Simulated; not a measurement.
# CH5ClNSi radical: one molecule under many settings

Aim: run CH5ClNSi radical under a spread of inputs, and see what each costs and gives.

Computed with an electronic-structure code, Gaussian basis. Level: the settings change from run to run.

### 1 The relaxed structure

An earlier PBE0-D4 in a triple-zeta def2 set relaxation fixed the geometry.

SMILES `CN[SiH]Cl`, 9 atoms, charge 0, spin multiplicity 2.

Atoms are counted from 1 here; the program's logs count them from 0.

Bond lengths: C1–N2 1.446 Å, C1–H5 1.094 Å, C1–H6 1.091 Å, C1–H7 1.096 Å, N2–Si3 1.706 Å, N2–H8 1.009 Å, Si3–Cl4 2.075 Å, Si3–H9 1.494 Å. Angles: N2–C1–H5 110.9°, N2–C1–H6 109.5°, N2–C1–H7 112.7°, H5–C1–H6 107.3°, H5–C1–H7 108.4°, H6–C1–H7 107.9°, C1–N2–Si3 126.4°, C1–N2–H8 114.5°, Si3–N2–H8 117.3°, N2–Si3–Cl4 109.4°, N2–Si3–H9 105.6°, Cl4–Si3–H9 109.2°.

### 2 r2SCAN0/6-31G*

This run has restricted open-shell orbitals, density fitting with cc-pVTZ-jkfit, a grid of angular degree 23, high accuracy.

The input, in.yaml:

```yaml
crystal:
  periodic: [false, false, false]
  atoms:
    - {symbol: C, position_ang: [0.282630, 0.768247, -0.941502]}
    - {symbol: N, position_ang: [0.452160, -0.346111, -0.035591]}
    - {symbol: Si, position_ang: [-0.267249, -0.518705, 1.502021]}
    - {symbol: Cl, position_ang: [-2.323610, -0.300486, 1.329499]}
    - {symbol: H, position_ang: [0.165295, 0.418779, -1.971296]}
    - {symbol: H, position_ang: [-0.624330, 1.316004, -0.679636]}
    - {symbol: H, position_ang: [1.122130, 1.471575, -0.909109]}
    - {symbol: H, position_ang: [1.237565, -0.942101, -0.248164]}
    - {symbol: H, position_ang: [0.043908, -1.913402, 1.936680]}
basis:
  gaussian: {orbitals: "6-31G*", fitting: {mean_field: cc-pVTZ-jkfit}, final_grid: {core_spheres: 8, valence_spheres: 7, degree: 23}}
magnetization: {spin_polarized: false, initial_magnetization: 1}
hamiltonian: {xc: {name: r2SCAN0}}
accuracy: high
```

Run with:

```
$ dft run in.yaml --threads 4 --pin off --events-out ev --progress --plain --max-ram 10444MiB
```

The log of the run:

```text
Functional definition: r2SCAN0
  name "r2SCAN0"
  cite "Bursch, Neugebauer, Ehlert & Grimme, J. Chem. Phys. 156, 134105 (2022) doi:10.1063/5.0086040"
  cite "Furness, Kaplan, Ning, Perdew & Sun, J. Phys. Chem. Lett. 11, 8208 (2020) doi:10.1021/acs.jpclett.0c02405"
  cite "Furness, Kaplan, Ning, Perdew & Sun, J. Phys. Chem. Lett. 11, 9248 (2020) doi:10.1021/acs.jpclett.0c03077"
  parent r2scan
  parameter a = 0.25
  parameter k0 = 0.174
  parameter k1 = 0.065
  parameter a1 = 4.9479
  exchange = (1 - a)*r2scan_x(k0 = k0, k1 = k1, a1 = a1) + a*exact_x
  correlation = r2scan_c
550 factors; integrals over basis functions are off by at most 1.7e-1 eV
mean field evaluation 1: about -23000.4390 eV, gradient 4.5e1 eV
mean field evaluation 2: about -23000.4371 eV, gradient 4.5e1 eV
mean field evaluation 4: about -23004.2077 eV, gradient 1.4e1 eV
mean field evaluation 8: about -23004.7681 eV, gradient 2.8e-1 eV
mean field evaluation 16: about -23004.7684 eV, gradient 1.4e-5 eV
mean field -23004.76844661 eV, -845.4096472208 hartree, gradient 7.2e-8 eV, S^2 0.750000; 0 other end points of the search recorded, 0 dependent functions left out
reference -23004.76844822 eV, -845.4096472798 hartree; 25, 24 occupied and 53, 54 virtual orbitals, 550 factors
Total energy: -23004.76844822 eV, -845.4096472798 hartree
```

Wall time 1.4 s (4 threads of Arm Neoverse V2, shared host).

### 3 B2PLYP/pcseg-2

Set apart from the defaults: charge +1, multiplicity 1, coordinates scaled by 0.96, the search for lower states set to full.

The input, in.yaml:

```yaml
crystal:
  periodic: [false, false, false]
  atoms:
    - {symbol: C, position_ang: [0.271325, 0.737517, -0.903842]}
    - {symbol: N, position_ang: [0.434074, -0.332266, -0.034168]}
    - {symbol: Si, position_ang: [-0.256559, -0.497957, 1.441940]}
    - {symbol: Cl, position_ang: [-2.230666, -0.288466, 1.276319]}
    - {symbol: H, position_ang: [0.158683, 0.402027, -1.892444]}
    - {symbol: H, position_ang: [-0.599357, 1.263364, -0.652451]}
    - {symbol: H, position_ang: [1.077244, 1.412712, -0.872744]}
    - {symbol: H, position_ang: [1.188062, -0.904417, -0.238238]}
    - {symbol: H, position_ang: [0.042152, -1.836866, 1.859213]}
basis:
  gaussian: {orbitals: pcseg-2}
total_charge: 1
hamiltonian: {xc: {name: B2PLYP}}
scf: {lower_state_search: full}
output: {forces: true}
```

The command is unchanged.

The log of the run (excerpt; [...] marks lines left out):

```text
Functional definition: B2PLYP
  name "B2PLYP"
  cite "Grimme, J. Chem. Phys. 124, 034108 (2006) doi:10.1063/1.2148954"
  cite "Becke, Phys. Rev. A 38, 3098 (1988) doi:10.1103/PhysRevA.38.3098"
  cite "Lee, Yang & Parr, Phys. Rev. B 37, 785 (1988) doi:10.1103/PhysRevB.37.785"
[...]
1192 factors; integrals over basis functions are off by at most 9.5e-4 eV
[...]
mean field -22988.43619408 eV, -844.8094480107 hartree, gradient 7.3e-6 eV, S^2 0.000000; 0 other end points of the search recorded, 0 dependent functions left out
12 core orbitals not correlated: weight in the atoms' cores, before any rotation towards them, 1.000 or more for the frozen orbitals, at most 0.000 for the correlated occupied ones
reference -22988.43635916 eV, -844.8094540774 hartree; 12, 12 occupied and 174, 174 virtual orbitals, 1192 factors
second order -21.93329440 eV of doubles, -0.00000000 eV of singles
[...]
Total energy: -22994.35834865 eV, -845.0270831770 hartree
Atom 0 at     0.271325     0.737517    -0.903842 Å, force    -0.417797     1.102465    -1.029434 eV/Å
Atom 1 at     0.434074    -0.332266    -0.034168 Å, force    -0.407683     0.337404     1.575880 eV/Å
Atom 2 at    -0.256559    -0.497957     1.441940 Å, force    -1.741354    -1.775345    -0.919914 eV/Å
Atom 3 at    -2.230666    -0.288466     1.276319 Å, force     0.127131     0.803189     0.693536 eV/Å
Atom 4 at     0.158683     0.402027    -1.892444 Å, force    -0.077117    -0.531647    -1.400127 eV/Å
Atom 5 at    -0.599357     1.263364    -0.652451 Å, force    -1.246711     0.835219     0.252397 eV/Å
Atom 6 at     1.077244     1.412712    -0.872744 Å, force     1.158390     0.797534     0.010384 eV/Å
Atom 7 at     1.188062    -0.904417    -0.238238 Å, force     2.078235    -1.288691    -0.253169 eV/Å
Atom 8 at     0.042152    -1.836866     1.859213 Å, force     0.526906    -0.280128     1.070448 eV/Å
Dipole moment:     0.784209     0.001373     0.083641 e Å
```

It took 8.5 s on 4 threads of Arm Neoverse V2, shared host; peak memory 0.62 GiB.

Largest force 2.651 eV/Å.

### 4 r2SCAN50/6-31++G**

Options: D3(BJ) with three-body dispersion.

The input, in.yaml:

```yaml
crystal:
  periodic: [false, false, false]
  atoms:
    - {symbol: C, position_ang: [0.282630, 0.768247, -0.941502]}
    - {symbol: N, position_ang: [0.452160, -0.346111, -0.035591]}
    - {symbol: Si, position_ang: [-0.267249, -0.518705, 1.502021]}
    - {symbol: Cl, position_ang: [-2.323610, -0.300486, 1.329499]}
    - {symbol: H, position_ang: [0.165295, 0.418779, -1.971296]}
    - {symbol: H, position_ang: [-0.624330, 1.316004, -0.679636]}
    - {symbol: H, position_ang: [1.122130, 1.471575, -0.909109]}
    - {symbol: H, position_ang: [1.237565, -0.942101, -0.248164]}
    - {symbol: H, position_ang: [0.043908, -1.913402, 1.936680]}
basis:
  gaussian: {orbitals: "6-31++G**"}
magnetization: {spin_polarized: true, initial_magnetization: 1}
hamiltonian: {xc: {name: r2SCAN50}, dispersion: d3bjatm}
output: {forces: true}
```

Launched as before.

The log of the run (excerpt; [...] marks lines left out):

```text
Functional definition: r2SCAN50
  name "r2SCAN50"
  cite "Bursch, Neugebauer, Ehlert & Grimme, J. Chem. Phys. 156, 134105 (2022) doi:10.1063/5.0086040"
  cite "Furness, Kaplan, Ning, Perdew & Sun, J. Phys. Chem. Lett. 11, 8208 (2020) doi:10.1021/acs.jpclett.0c02405"
  cite "Furness, Kaplan, Ning, Perdew & Sun, J. Phys. Chem. Lett. 11, 9248 (2020) doi:10.1021/acs.jpclett.0c03077"
  parent r2scan
[...]
1011 factors; integrals over basis functions are off by at most 1.4e-3 eV
[...]
mean field -23004.86143463 eV, -845.4130644676 hartree, gradient 6.4e-5 eV, S^2 0.754401; 0 other end points of the search recorded, 0 dependent functions left out
[...]
reference -23004.86146015 eV, -845.4130654053 hartree; 25, 24 occupied and 89, 90 virtual orbitals, 1011 factors
Total energy: -23004.93678517 eV, -845.4158335488 hartree
Atom 0 at     0.282630     0.768247    -0.941502 Å, force    -0.009743     0.105619    -0.093738 eV/Å
Atom 1 at     0.452160    -0.346111    -0.035591 Å, force     0.193858    -0.005338    -0.079521 eV/Å
Atom 2 at    -0.267249    -0.518705     1.502021 Å, force     0.041682    -0.251751    -0.061889 eV/Å
Atom 3 at    -2.323610    -0.300486     1.329499 Å, force     0.071583    -0.008151     0.000613 eV/Å
Atom 4 at     0.165295     0.418779    -1.971296 Å, force     0.020398     0.063548     0.269855 eV/Å
Atom 5 at    -0.624330     1.316004    -0.679636 Å, force     0.202458    -0.136139    -0.064529 eV/Å
Atom 6 at     1.122130     1.471575    -0.909109 Å, force    -0.196848    -0.187635     0.021586 eV/Å
Atom 7 at     1.237565    -0.942101    -0.248164 Å, force    -0.268318     0.174840     0.049443 eV/Å
Atom 8 at     0.043908    -1.913402     1.936680 Å, force    -0.055069     0.245006    -0.041819 eV/Å
Dipole moment:     0.564449     0.027472    -0.250006 e Å
```

Wall time 4.5 s (4 threads of Arm Neoverse V2, shared host); peak memory 0.36 GiB.

Largest force 0.324 eV/Å, dipole 2.97 D, ⟨S²⟩ 0.754.

### 5 wB97X-V/aug-cc-pVTZ

Options: coordinates scaled by 0.96, relativity set to scalar, the search for lower states set to light.

The input, in.yaml:

```yaml
crystal:
  periodic: [false, false, false]
  atoms:
    - {symbol: C, position_ang: [0.271325, 0.737517, -0.903842]}
    - {symbol: N, position_ang: [0.434074, -0.332266, -0.034168]}
    - {symbol: Si, position_ang: [-0.256559, -0.497957, 1.441940]}
    - {symbol: Cl, position_ang: [-2.230666, -0.288466, 1.276319]}
    - {symbol: H, position_ang: [0.158683, 0.402027, -1.892444]}
    - {symbol: H, position_ang: [-0.599357, 1.263364, -0.652451]}
    - {symbol: H, position_ang: [1.077244, 1.412712, -0.872744]}
    - {symbol: H, position_ang: [1.188062, -0.904417, -0.238238]}
    - {symbol: H, position_ang: [0.042152, -1.836866, 1.859213]}
basis:
  gaussian: {orbitals: aug-cc-pVTZ}
magnetization: {spin_polarized: true, initial_magnetization: 1}
hamiltonian: {xc: {name: wB97X-V}, pseudopotentials: {relativity: scalar}}
scf: {lower_state_search: light}
```

Launched as before.

The log of the run (excerpt; [...] marks lines left out):

```text
Functional definition: wB97X-V
  name "wB97X-V"
  cite "Mardirossian & Head-Gordon, Phys. Chem. Chem. Phys. 16, 9904 (2014) doi:10.1039/C3CP54374A"
  cite "Becke, J. Chem. Phys. 107, 8554 (1997) doi:10.1063/1.475007"
  cite "Vydrov & Van Voorhis, J. Chem. Phys. 133, 244103 (2010) doi:10.1063/1.3521275"
[...]
      + integral(e_c_pw_opposite_spin*poly(b97_u_opposite, cos0, cos1)) + vv10(b, c)
1421 factors; their error is unknown
478 factors; integrals over basis functions are off by at most 2.1e-5 eV
[...]
mean field -23056.58261790 eV, -847.3137828950 hartree, gradient 6.0e-5 eV, S^2 0.752764; 0 other end points of the search recorded, 0 dependent functions left out
reference -23056.58261631 eV, -847.3137828365 hartree; 25, 24 occupied and 282, 283 virtual orbitals, 1421 factors
Total energy: -23056.58261631 eV, -847.3137828365 hartree
Relativity: scalar
```

It took 20 s on 4 threads of Arm Neoverse V2, shared host; peak memory 1.7 GiB.

⟨S²⟩ 0.753.

### 6 revPBE/cc-pVTZ-DK

Options: charge +1, multiplicity 1, atoms shaken by 0.08 Å.

The input, in.yaml:

```yaml
crystal:
  periodic: [false, false, false]
  atoms:
    - {symbol: C, position_ang: [0.098193, 0.858095, -0.957321]}
    - {symbol: N, position_ang: [0.492404, -0.388624, -0.013875]}
    - {symbol: Si, position_ang: [-0.270252, -0.389822, 1.584551]}
    - {symbol: Cl, position_ang: [-2.353177, -0.343791, 1.497813]}
    - {symbol: H, position_ang: [0.148201, 0.421002, -1.875408]}
    - {symbol: H, position_ang: [-0.714287, 1.253258, -0.674659]}
    - {symbol: H, position_ang: [1.045538, 1.446367, -1.023325]}
    - {symbol: H, position_ang: [1.251165, -1.049298, -0.409284]}
    - {symbol: H, position_ang: [0.056434, -1.928890, 1.769478]}
basis:
  gaussian: {orbitals: cc-pVTZ-DK}
total_charge: 1
hamiltonian: {xc: {name: revPBE}}
output: {forces: true}
```

Launched as before.

The log of the run (excerpt; [...] marks lines left out):

```text
Functional definition: revPBE
  name "revPBE"
  cite "Zhang & Yang, Phys. Rev. Lett. 80, 890 (1998) doi:10.1103/PhysRevLett.80.890"
  cite "Perdew, Burke & Ernzerhof, Phys. Rev. Lett. 77, 3865 (1996) doi:10.1103/PhysRevLett.77.3865"
[...]
1190 factors; their error is unknown
[...]
mean field -23053.82591136 eV, -847.2124757982 hartree, gradient 2.2e-5 eV, S^2 0.000000; 0 other end points of the search recorded, 0 dependent functions left out
[...]
reference -23053.82595907 eV, -847.2124775513 hartree; 24, 24 occupied and 174, 174 virtual orbitals, 1190 factors
Total energy: -23053.82595907 eV, -847.2124775513 hartree
Relativity: scalar
Atom 0 at     0.098193     0.858095    -0.957321 Å, force     8.829057    -4.429264     0.558039 eV/Å
Atom 1 at     0.492404    -0.388624    -0.013875 Å, force    -1.137916     2.097425    -0.397597 eV/Å
Atom 2 at    -0.270252    -0.389822     1.584551 Å, force     0.091706    -3.605152    -2.139533 eV/Å
Atom 3 at    -2.353177    -0.343791     1.497813 Å, force     1.052251     0.804737     0.249548 eV/Å
Atom 4 at     0.148201     0.421002    -1.875408 Å, force    -0.852274    -1.242361    -3.122949 eV/Å
Atom 5 at    -0.714287     1.253258    -0.674659 Å, force    -6.161559     3.247757     2.157837 eV/Å
Atom 6 at     1.045538     1.446367    -1.023325 Å, force    -0.762297     0.462012     0.633400 eV/Å
Atom 7 at     1.251165    -1.049298    -0.409284 Å, force    -0.956687     1.532287     1.177229 eV/Å
Atom 8 at     0.056434    -1.928890     1.769478 Å, force    -0.102280     1.132562     0.884027 eV/Å
Dipole moment:     0.784294     0.075501    -0.230859 e Å
```

Wall time 1.8 s (4 threads of Arm Neoverse V2, shared host).

Largest force 9.894 eV/Å.

(Continued in part 2 of 2.)
